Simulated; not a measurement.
# Ge₂P (doublet): PBE, r2SCAN, PBE0, B3LYP, r2SCANh, wB97M-V, B2PLYP over vertical spin and charge gaps, cc-pVTZ

Aim: run Ge₂P (doublet) with these functionals over vertical spin and charge gaps, and hold them against the top wave-function level at the same points.

Program: an electronic-structure code, Gaussian basis. Level of theory: cc-pVTZ, all electrons in the functionals, frozen cores in the correlation of double hybrids and RPA. These are calculated values, not measurements.

The runs, in order: PBE, r2SCAN, PBE0, B3LYP, r2SCANh, wB97M-V, B2PLYP, at charge 0, doublet; charge 0, quartet; charge 1, singlet; charge 1, triplet (not every functional at every point).

2 further runs of the same task are left out: 2 set aside as unsound or not needed.

### Step 1. The geometry

The geometry is a PBE0/def2-TZVP stationary point (not a proven minimum). No spin-orbit coupling is included. The filled d shell of Ge may be among the frozen orbitals whatever the setting's name suggests; the logs give the count.

3 atoms, charge 0, spin multiplicity 2.

Atoms are counted from 1 here; the program's logs count them from 0.

Bond lengths: Ge1–P2 2.173 Å, P2–Ge3 2.173 Å. Angles: Ge1–P2–Ge3 117.9°.

No dispersion term is added; wB97M-V holds VV10 nonlocal correlation. B3LYP takes the VWN-RPA correlation.

The geometry shown and the zero of energy belong to the point charge 0, doublet. The yardstick, UCCSD(T), and other wave-function levels (R restricted, U unrestricted, valence and pair active spaces) come from earlier runs.

### Step 2. PBE, charge 0, doublet

in.yaml reads:

```yaml
crystal:
  periodic: [false, false, false]
  atoms:
    - {symbol: Ge, position_ang: [0.000000, -0.197066, 1.861801]}
    - {symbol: P, position_ang: [0.000000, 0.924323, 0.000000]}
    - {symbol: Ge, position_ang: [0.000000, -0.197066, -1.861801]}
basis:
  gaussian: {orbitals: cc-pVTZ}
magnetization: {spin_polarized: true, initial_magnetization: 1}
hamiltonian: {xc: {name: PBE}}
output: {orbitals: {seedname: orbitals}}
```

On the command line:

```bash
dft run in.yaml --threads 2 --pin off --events-out ev --progress --plain --max-ram 24576MiB --backend cuda --devices 0, --max-vram 18GiB
```

The log of the run, shortened:

```text
Functional definition: PBE
  name "PBE"
  cite "Perdew, Burke & Ernzerhof, Phys. Rev. Lett. 77, 3865 (1996) doi:10.1103/PhysRevLett.77.3865"
  parent pbe
[...]
979 factors; their error is unknown
[...]
mean field -122305.56547982 eV, -4494.6466296937 hartree, gradient 3.3e-6 eV, S^2 0.766718; 11 other end points of the search recorded, 0 dependent functions left out
reference -122305.56551113 eV, -4494.6466308443 hartree; 40, 39 occupied and 80, 81 virtual orbitals, 979 factors
Total energy: -122305.56551113 eV, -4494.6466308443 hartree
```

Run time: 6 s. Hardware: 1 × H100 (card shared with other runs) with 2 threads of AMD EPYC 7R13, shared host; peak host memory 0.8 GiB.

From the report: ⟨S²⟩ of the determinant 0.767 (pure doublet: 0.75).

### Step 3. PBE, charge 0, quartet

in.yaml, as its differences from that of step 2:

```diff
@@ -8,3 +8,3 @@
   gaussian: {orbitals: cc-pVTZ}
-magnetization: {spin_polarized: true, initial_magnetization: 1}
+magnetization: {spin_polarized: true, initial_magnetization: 3}
 hamiltonian: {xc: {name: PBE}}
```

Same command.

The log of the run, shortened:

```text
Functional definition: PBE
  name "PBE"
  cite "Perdew, Burke & Ernzerhof, Phys. Rev. Lett. 77, 3865 (1996) doi:10.1103/PhysRevLett.77.3865"
  parent pbe
[...]
979 factors; their error is unknown
[...]
mean field -122303.22540042 eV, -4494.5606333618 hartree, gradient 4.9e-6 eV, S^2 3.759267; 10 other end points of the search recorded, 0 dependent functions left out
reference -122303.22543370 eV, -4494.5606345846 hartree; 41, 38 occupied and 79, 82 virtual orbitals, 979 factors
Total energy: -122303.22543370 eV, -4494.5606345846 hartree
```

It took 18 s on 1 × H100 (card shared with other runs) with 2 threads of AMD EPYC 7R13, shared host; peak host memory 0.8 GiB.

From the report: ⟨S²⟩ of the determinant 3.759 (pure quartet: 3.75).

From charge 0, doublet: +225.8 kJ/mol.

### Step 4. PBE, charge 1, singlet

in.yaml, as its differences from that of step 3:

```diff
@@ -8,3 +8,3 @@
   gaussian: {orbitals: cc-pVTZ}
-magnetization: {spin_polarized: true, initial_magnetization: 3}
+total_charge: 1
 hamiltonian: {xc: {name: PBE}}
```

On the command line:

```bash
dft run in.yaml --threads 1 --pin off --events-out ev --progress --plain --max-ram 4096MiB --backend cpu
```

The log of the run, shortened:

```text
Functional definition: PBE
  name "PBE"
  cite "Perdew, Burke & Ernzerhof, Phys. Rev. Lett. 77, 3865 (1996) doi:10.1103/PhysRevLett.77.3865"
  parent pbe
[...]
979 factors; their error is unknown
[...]
mean field -122298.90838836 eV, -4494.4019860948 hartree, gradient 2.1e-5 eV, S^2 0.000000; 0 other end points of the search recorded, 0 dependent functions left out
reference -122298.90842237 eV, -4494.4019873446 hartree; 39, 39 occupied and 81, 81 virtual orbitals, 979 factors
Total energy: -122298.90842237 eV, -4494.4019873446 hartree
```

It took 2 s on 1 thread of AMD EPYC 7R13, shared host.

From charge 0, doublet: +642.3 kJ/mol.

### Step 5. PBE, charge 1, triplet

in.yaml, as its differences from that of step 4:

```diff
@@ -9,2 +9,3 @@
 total_charge: 1
+magnetization: {spin_polarized: true, initial_magnetization: 2}
 hamiltonian: {xc: {name: PBE}}
```

On the command line:

```bash
dft run in.yaml --threads 2 --pin off --events-out ev --progress --plain --max-ram 24576MiB --backend cuda --devices 0, --max-vram 18GiB
```

The log of the run, shortened:

```text
Functional definition: PBE
  name "PBE"
  cite "Perdew, Burke & Ernzerhof, Phys. Rev. Lett. 77, 3865 (1996) doi:10.1103/PhysRevLett.77.3865"
  parent pbe
[...]
979 factors; their error is unknown
[...]
mean field -122296.80808142 eV, -4494.3248012382 hartree, gradient 8.5e-6 eV, S^2 2.006221; 13 other end points of the search recorded, 0 dependent functions left out
reference -122296.80811671 eV, -4494.3248025354 hartree; 40, 38 occupied and 80, 82 virtual orbitals, 979 factors
Total energy: -122296.80811671 eV, -4494.3248025354 hartree
```

It took 29 s on 1 × H100 (card shared with other runs) with 2 threads of AMD EPYC 7R13, shared host; peak host memory 0.8 GiB.

From the report: ⟨S²⟩ of the determinant 2.006 (pure triplet: 2.00).

From charge 0, doublet: +845.0 kJ/mol.

### Step 6. r2SCAN, charge 0, doublet

in.yaml reads:

```yaml
crystal:
  periodic: [false, false, false]
  atoms:
    - {symbol: Ge, position_ang: [0.000000, -0.197066, 1.861801]}
    - {symbol: P, position_ang: [0.000000, 0.924323, 0.000000]}
    - {symbol: Ge, position_ang: [0.000000, -0.197066, -1.861801]}
basis:
  gaussian: {orbitals: cc-pVTZ}
magnetization: {spin_polarized: true, initial_magnetization: 1}
hamiltonian: {xc: {name: r2SCAN}}
output: {forces: true}
```

Launched as before.

The log of the run:

```text
Functional definition: r2SCAN
  name "r2SCAN"
  cite "Furness, Kaplan, Ning, Perdew & Sun, J. Phys. Chem. Lett. 11, 8208 (2020) doi:10.1021/acs.jpclett.0c02405"
  cite "Furness, Kaplan, Ning, Perdew & Sun, J. Phys. Chem. Lett. 11, 9248 (2020) doi:10.1021/acs.jpclett.0c03077"
  parent r2scan
  parameter k0 = 0.174
  parameter k1 = 0.065
  parameter a1 = 4.9479
  exchange = r2scan_x(k0 = k0, k1 = k1, a1 = a1)
  correlation = r2scan_c
979 factors; their error is unknown
mean field evaluation 1: about -122322.9345 eV, gradient 2.1e1 eV
mean field evaluation 2: about -122307.8650 eV, gradient 4.7e1 eV
mean field evaluation 4: about -122325.3456 eV, gradient 2.7e0 eV
mean field evaluation 8: about -122325.3953 eV, gradient 1.2e-1 eV
mean field evaluation 16: about -122325.3956 eV, gradient 5.5e-4 eV
mean field evaluation 32: about -122324.8599 eV, gradient 1.3e-2 eV
mean field evaluation 64: about -122324.7843 eV, gradient 3.2e0 eV
mean field -122325.39556682 eV, -4495.3753719496 hartree, gradient 1.2e-5 eV, S^2 0.797379; 9 other end points of the search recorded, 0 dependent functions left out
the calculation of the forces begins
reference -122325.39557968 eV, -4495.3753724220 hartree; 40, 39 occupied and 80, 81 virtual orbitals, 979 factors
Total energy: -122325.39557968 eV, -4495.3753724220 hartree
Atom 0 at     0.000000    -0.197066     1.861801 Å, force    -0.000000     0.006475     0.027290 eV/Å
Atom 1 at     0.000000     0.924323     0.000000 Å, force     0.000000    -0.012951    -0.000000 eV/Å
Atom 2 at     0.000000    -0.197066    -1.861801 Å, force    -0.000000     0.006475    -0.027290 eV/Å
Dipole moment:    -0.000000    -0.171542     0.000000 e Å
```

Wall time 12 s (1 × H100 (card shared with other runs) with 2 threads of AMD EPYC 7R13, shared host); peak host memory 0.84 GiB.

From the report: ⟨S²⟩ of the determinant 0.797 (pure doublet: 0.75).

### Step 7. r2SCAN, charge 0, quartet

in.yaml, as its differences from that of step 6:

```diff
@@ -8,4 +8,3 @@
   gaussian: {orbitals: cc-pVTZ}
-magnetization: {spin_polarized: true, initial_magnetization: 1}
+magnetization: {spin_polarized: true, initial_magnetization: 3}
 hamiltonian: {xc: {name: r2SCAN}}
-output: {forces: true}
```

The command is unchanged.

The log of the run, shortened:

```text
Functional definition: r2SCAN
  name "r2SCAN"
  cite "Furness, Kaplan, Ning, Perdew & Sun, J. Phys. Chem. Lett. 11, 8208 (2020) doi:10.1021/acs.jpclett.0c02405"
  cite "Furness, Kaplan, Ning, Perdew & Sun, J. Phys. Chem. Lett. 11, 9248 (2020) doi:10.1021/acs.jpclett.0c03077"
  parent r2scan
[...]
979 factors; their error is unknown
[...]
mean field -122323.13639225 eV, -4495.2923488155 hartree, gradient 3.7e-6 eV, S^2 3.776452; 18 other end points of the search recorded, 0 dependent functions left out
reference -122323.13640530 eV, -4495.2923492949 hartree; 41, 38 occupied and 79, 82 virtual orbitals, 979 factors
Total energy: -122323.13640530 eV, -4495.2923492949 hartree
```

Run time: 50 s. Hardware: 1 × H100 (card shared with other runs) with 2 threads of AMD EPYC 7R13, shared host; peak host memory 0.83 GiB.

From the report: ⟨S²⟩ of the determinant 3.776 (pure quartet: 3.75).

From charge 0, doublet: +218.0 kJ/mol.

### Step 8. r2SCAN, charge 1, singlet

in.yaml, as its differences from that of step 7:

```diff
@@ -8,3 +8,4 @@
   gaussian: {orbitals: cc-pVTZ}
-magnetization: {spin_polarized: true, initial_magnetization: 3}
+total_charge: 1
 hamiltonian: {xc: {name: r2SCAN}}
+output: {forces: true}
```

On the command line:

```bash
dft run in.yaml --threads 1 --pin off --events-out ev --progress --plain --max-ram 4096MiB --backend cpu
```

The log of the run, shortened:

```text
Functional definition: r2SCAN
  name "r2SCAN"
  cite "Furness, Kaplan, Ning, Perdew & Sun, J. Phys. Chem. Lett. 11, 8208 (2020) doi:10.1021/acs.jpclett.0c02405"
  cite "Furness, Kaplan, Ning, Perdew & Sun, J. Phys. Chem. Lett. 11, 9248 (2020) doi:10.1021/acs.jpclett.0c03077"
  parent r2scan
[...]
979 factors; their error is unknown
[...]
reference -122318.51189614 eV, -4495.1224017179 hartree; 39, 39 occupied and 81, 81 virtual orbitals, 979 factors
Total energy: -122318.51189614 eV, -4495.1224017179 hartree
Atom 0 at     0.000000    -0.197066     1.861801 Å, force    -0.000000    -0.173000    -0.015138 eV/Å
Atom 1 at     0.000000     0.924323     0.000000 Å, force     0.000000     0.346001     0.000000 eV/Å
Atom 2 at     0.000000    -0.197066    -1.861801 Å, force    -0.000000    -0.173000     0.015138 eV/Å
Dipole moment:    -0.000000    -0.203338    -0.000000 e Å
```

Run time: 5.5 s. Hardware: 1 thread of AMD EPYC 7R13, shared host.

From charge 0, doublet: +664.2 kJ/mol.

### Step 9. r2SCAN, charge 1, triplet

in.yaml, as its differences from that of step 8:

```diff
@@ -9,3 +9,3 @@
 total_charge: 1
+magnetization: {spin_polarized: true, initial_magnetization: 2}
 hamiltonian: {xc: {name: r2SCAN}}
-output: {forces: true}
```

On the command line:

```bash
dft run in.yaml --threads 2 --pin off --events-out ev --progress --plain --max-ram 24576MiB --backend cuda --devices 0, --max-vram 18GiB
```

The log of the run, shortened:

```text
Functional definition: r2SCAN
  name "r2SCAN"
  cite "Furness, Kaplan, Ning, Perdew & Sun, J. Phys. Chem. Lett. 11, 8208 (2020) doi:10.1021/acs.jpclett.0c02405"
  cite "Furness, Kaplan, Ning, Perdew & Sun, J. Phys. Chem. Lett. 11, 9248 (2020) doi:10.1021/acs.jpclett.0c03077"
  parent r2scan
[...]
979 factors; their error is unknown
[...]
mean field -122316.59540854 eV, -4495.0519720978 hartree, gradient 3.8e-6 eV, S^2 2.013566; 13 other end points of the search recorded, 0 dependent functions left out
reference -122316.59542290 eV, -4495.0519726253 hartree; 40, 38 occupied and 80, 82 virtual orbitals, 979 factors
Total energy: -122316.59542290 eV, -4495.0519726253 hartree
```

Wall time 28 s (1 × H100 (card shared with other runs) with 2 threads of AMD EPYC 7R13, shared host); peak host memory 0.84 GiB.

From the report: ⟨S²⟩ of the determinant 2.014 (pure triplet: 2.00).

From charge 0, doublet: +849.1 kJ/mol.

### Step 10. PBE0, charge 0, doublet

in.yaml, as its differences from that of step 9:

```diff
@@ -8,4 +8,4 @@
   gaussian: {orbitals: cc-pVTZ}
-total_charge: 1
-magnetization: {spin_polarized: true, initial_magnetization: 2}
-hamiltonian: {xc: {name: r2SCAN}}
+magnetization: {spin_polarized: true, initial_magnetization: 1}
+hamiltonian: {xc: {name: PBE0}}
+output: {forces: true, orbitals: {seedname: orbitals}}
```

Launched as before.

The log of the run:

```text
Functional definition: PBE0
  name "PBE0"
  cite "Adamo & Barone, J. Chem. Phys. 110, 6158 (1999) doi:10.1063/1.478522"
  cite "Perdew, Burke & Ernzerhof, Phys. Rev. Lett. 77, 3865 (1996) doi:10.1103/PhysRevLett.77.3865"
  parent pbe
  parameter a = 0.25
  parameter kappa = 0.804
  parameter beta = 0.06672455060314922
  exchange = (1 - a)*pbe_x(kappa = kappa, mu = beta*pi^2/3) + a*exact_x
  correlation = pbe_c(beta = beta)
780 factors; integrals over basis functions are off by at most 4.0e-4 eV
mean field evaluation 1: about -122306.7031 eV, gradient 1.9e1 eV
mean field evaluation 2: about -122300.0983 eV, gradient 3.5e1 eV
mean field evaluation 4: about -122308.7960 eV, gradient 1.5e0 eV
mean field evaluation 8: about -122308.8504 eV, gradient 2.5e-1 eV
mean field evaluation 16: about -122308.8514 eV, gradient 6.2e-4 eV
mean field evaluation 32: about -122308.7617 eV, gradient 7.5e-1 eV
mean field -122308.85138911 eV, -4494.7673846326 hartree, gradient 1.1e-5 eV, S^2 0.800733; 2 other end points of the search recorded, 0 dependent functions left out
the calculation of the forces begins
reference -122308.85141287 eV, -4494.7673855057 hartree; 40, 39 occupied and 80, 81 virtual orbitals, 780 factors
Total energy: -122308.85141287 eV, -4494.7673855057 hartree
Atom 0 at     0.000000    -0.197066     1.861801 Å, force    -0.000000    -0.024485     0.034814 eV/Å
Atom 1 at     0.000000     0.924323     0.000000 Å, force     0.000000     0.048970     0.000000 eV/Å
Atom 2 at     0.000000    -0.197066    -1.861801 Å, force     0.000000    -0.024485    -0.034815 eV/Å
Dipole moment:    -0.000000    -0.193035     0.000000 e Å
```

Run time: 7 s. Hardware: 1 × H100 (card shared with other runs) with 2 threads of AMD EPYC 7R13, shared host; peak host memory 0.79 GiB.

From the report: ⟨S²⟩ of the determinant 0.801 (pure doublet: 0.75).

Orbitals, density, ELF and potential are computed afterwards from the orbital file.

Frontier orbitals at PBE0/cc-pVTZ (alpha spin), with the share of their density that lies nearest to each atom:

```tsv
orbital	energy (eV)	lies on
HOMO	-4.97	Ge1, Ge3 about 47 % each; P2 7 %
LUMO	-2.92	Ge1, Ge3 about 47 % each
```

ELF in a plane through or near 3 of the atoms.

Ten even steps from ' ' (0.00) to '@' (0.90):
```
                                                        
                      ....::::....                      
                  ..--==++****++==--..                  
                ..::++##%%%%%%%%##++::..                
                ..--##%%@@@@@@@@%%##--..                
              ..::==%%@@@@%%%%@@@@%%==::..              
          ......::++%%%%++....++@@%%++::......          
    ::--====--::--++%%**::%%##..%%%%==::::--====--::    
  ..==******--::..--####::%%**::%%##::..::--******==..  
  ::**%%%%**::::--::++%%++..::++%%++::--::::**%%%%**::  
  --%%@@@@++--##**##::**%%%%%%%%**::%%==##==++@@@@%%--  
  ==%%@@@@**--**++**::==########==::##==**==**@@@@%%==..
  --%%@@@@##::==**==::==++****++==::==**++--##@@@@%%==  
  ::%%@@@@@@**==--::----------------::--==**@@@@@@##::  
  ..**%%@@@@@@##**++--::..::::..::--++**##@@@@@@%%**..  
    ::++##%%%%##**==..            ..==**##%%%%##++::    
      ..--++++++--::                ::--++++++--..      
        ....::::..                    ..::::....        
                                                        
                                                        
```
The map spans 8.9 Å across and 6.7 Å up, centred on the molecule. Atoms in the plane (x, y in Å): Ge1 (1.9, -0.4), P2 (0.0, 0.7), Ge3 (-1.9, -0.4).

log10 of the density (e/Å³) in the same plane.

Values, 10 rows by 14 columns:
```
-4.0 -4.0 -4.0 -3.9 -3.4 -2.9 -2.7 -2.7 -2.8 -3.2 -3.7 -4.0 -4.0 -4.0
-4.0 -4.0 -3.6 -3.0 -2.5 -2.0 -1.7 -1.6 -1.8 -2.3 -2.8 -3.4 -3.8 -4.0
-4.0 -3.4 -2.9 -2.4 -1.9 -1.3 -0.9 -0.8 -1.1 -1.7 -2.2 -2.7 -3.2 -3.7
-3.4 -2.6 -2.1 -1.6 -1.2 -0.6 -0.1  0.2 -0.3 -1.0 -1.4 -1.9 -2.3 -3.0
-2.9 -1.9 -1.3 -0.6 -0.4 -0.2  0.1  1.2 -0.1 -0.3 -0.4 -1.0 -1.6 -2.5
-2.6 -1.6 -0.8  0.7  1.9  0.0 -0.3 -0.3 -0.3  1.4  1.6 -0.4 -1.2 -2.2
-2.6 -1.6 -0.8  0.2  1.1 -0.3 -0.8 -0.8 -0.6  0.7  0.9 -0.5 -1.2 -2.2
-2.9 -2.0 -1.4 -0.8 -0.7 -1.1 -1.5 -1.6 -1.3 -0.8 -0.7 -1.1 -1.7 -2.5
-3.4 -2.7 -2.2 -1.8 -1.8 -2.1 -2.4 -2.5 -2.2 -1.9 -1.8 -2.0 -2.4 -3.1
-4.0 -3.5 -3.1 -2.9 -2.9 -3.1 -3.3 -3.4 -3.2 -2.9 -2.8 -3.0 -3.3 -3.8
```
The map spans 8.9 Å across and 6.7 Å up, centred on the molecule. Atoms in the plane (x, y in Å): Ge1 (1.9, -0.4), P2 (0.0, 0.7), Ge3 (-1.9, -0.4).

On the surface of density 0.002 e/bohr³ the electrostatic potential runs from -0.53 V near P2 to 1.61 V near Ge1.

The spin density lies nearest to Ge1, Ge3 about 42 % each; P2 16 % (beta excess).

### Step 11. PBE0, charge 0, quartet

in.yaml, as its differences from that of step 10:

```diff
@@ -8,4 +8,4 @@
   gaussian: {orbitals: cc-pVTZ}
-magnetization: {spin_polarized: true, initial_magnetization: 1}
+magnetization: {spin_polarized: true, initial_magnetization: 3}
 hamiltonian: {xc: {name: PBE0}}
-output: {forces: true, orbitals: {seedname: orbitals}}
+output: {orbitals: {seedname: orbitals}}
```

Same command.

The log of the run, shortened:

```text
Functional definition: PBE0
  name "PBE0"
  cite "Adamo & Barone, J. Chem. Phys. 110, 6158 (1999) doi:10.1063/1.478522"
  cite "Perdew, Burke & Ernzerhof, Phys. Rev. Lett. 77, 3865 (1996) doi:10.1103/PhysRevLett.77.3865"
  parent pbe
[...]
780 factors; integrals over basis functions are off by at most 4.0e-4 eV
[...]
mean field -122306.59198913 eV, -4494.6843532150 hartree, gradient 4.2e-6 eV, S^2 3.769585; 22 other end points of the search recorded, 0 dependent functions left out
reference -122306.59201376 eV, -4494.6843541202 hartree; 41, 38 occupied and 79, 82 virtual orbitals, 780 factors
Total energy: -122306.59201376 eV, -4494.6843541202 hartree
```

It took 39 s on 1 × H100 (card shared with other runs) with 2 threads of AMD EPYC 7R13, shared host; peak host memory 0.79 GiB.

From the report: ⟨S²⟩ of the determinant 3.770 (pure quartet: 3.75).

From charge 0, doublet: +218.0 kJ/mol.

(Part 1 of 3 ends here.)
